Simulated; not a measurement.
Ge2W under changes of volume

One of the cells (15.049 Å³/atom); the others are scaled copies at fixed shape and fractional positions:

```
CELL_PARAMETERS angstrom
-1.66000 1.66000 4.09600
1.66000 -1.66000 4.09600
1.66000 1.66000 -4.09600
ATOMIC_POSITIONS crystal
W 0.00000 0.00000 0.00000
Ge 0.66670 0.66670 0.00000
Ge 0.33330 0.33330 0.00000
```

* Program: an electronic-structure code
* Functional: PBE
* Potentials or basis: built-in PAW
* Cutoff: 420 eV (not typed: the program's choice for these potentials)
* k mesh: 11 × 11 × 11
* Occupations: fermi-dirac, width 0.05 eV
* Spin: no spin polarisation

```csv
volume (Å³/atom),energy over the lowest point (meV/atom),pressure (GPa),largest force (eV/Å)
14.146,65.03,18.2,0.486
14.447,?,?,?
14.748,15.97,8.4,0.552
15.049,4.30,4.2,0.580
15.350,0.00,0.5,0.606
15.651,2.30,-2.8,0.630
15.952,10.48,-5.8,0.651
```

Question: What does the run at 14.447 Å³/atom give?

Answer: Energy over the lowest point 35.88 meV/atom; pressure 13.0 GPa; largest force 0.521 eV/Å.

Worked out: A Birch-Murnaghan fit of order 3 (a polynomial in V^(-2/3)) to the other rows has its minimum at 15.39 Å³/atom with B0 = V·E''(V) = 176 GPa and B' = 4.7 at fixed shape and positions, which overstates the stiffness. It gives 35.88 meV/atom at 14.447 Å³/atom, against the run's 35.88, and -dE/dV = 13.0 GPa, against 13.0.

Energies are extrapolated to zero smearing.

Caveats: the cell's inner coordinates are idealised or old, which leaves forces on the atoms.

Time and hardware: 7 timed runs behind this (PBE single point; inputs of 3 atoms) took 2.8 to 4.3 s of wall time each (median 2.9 s), on 2 threads of Arm Neoverse V2. Launch command: `dft run input.yaml --threads 2 --pin off --max-ram 5120MiB --backend cpu --events-out ev --progress --plain --runs-dir out`. The hosts were shared with other jobs. The program was a development build.
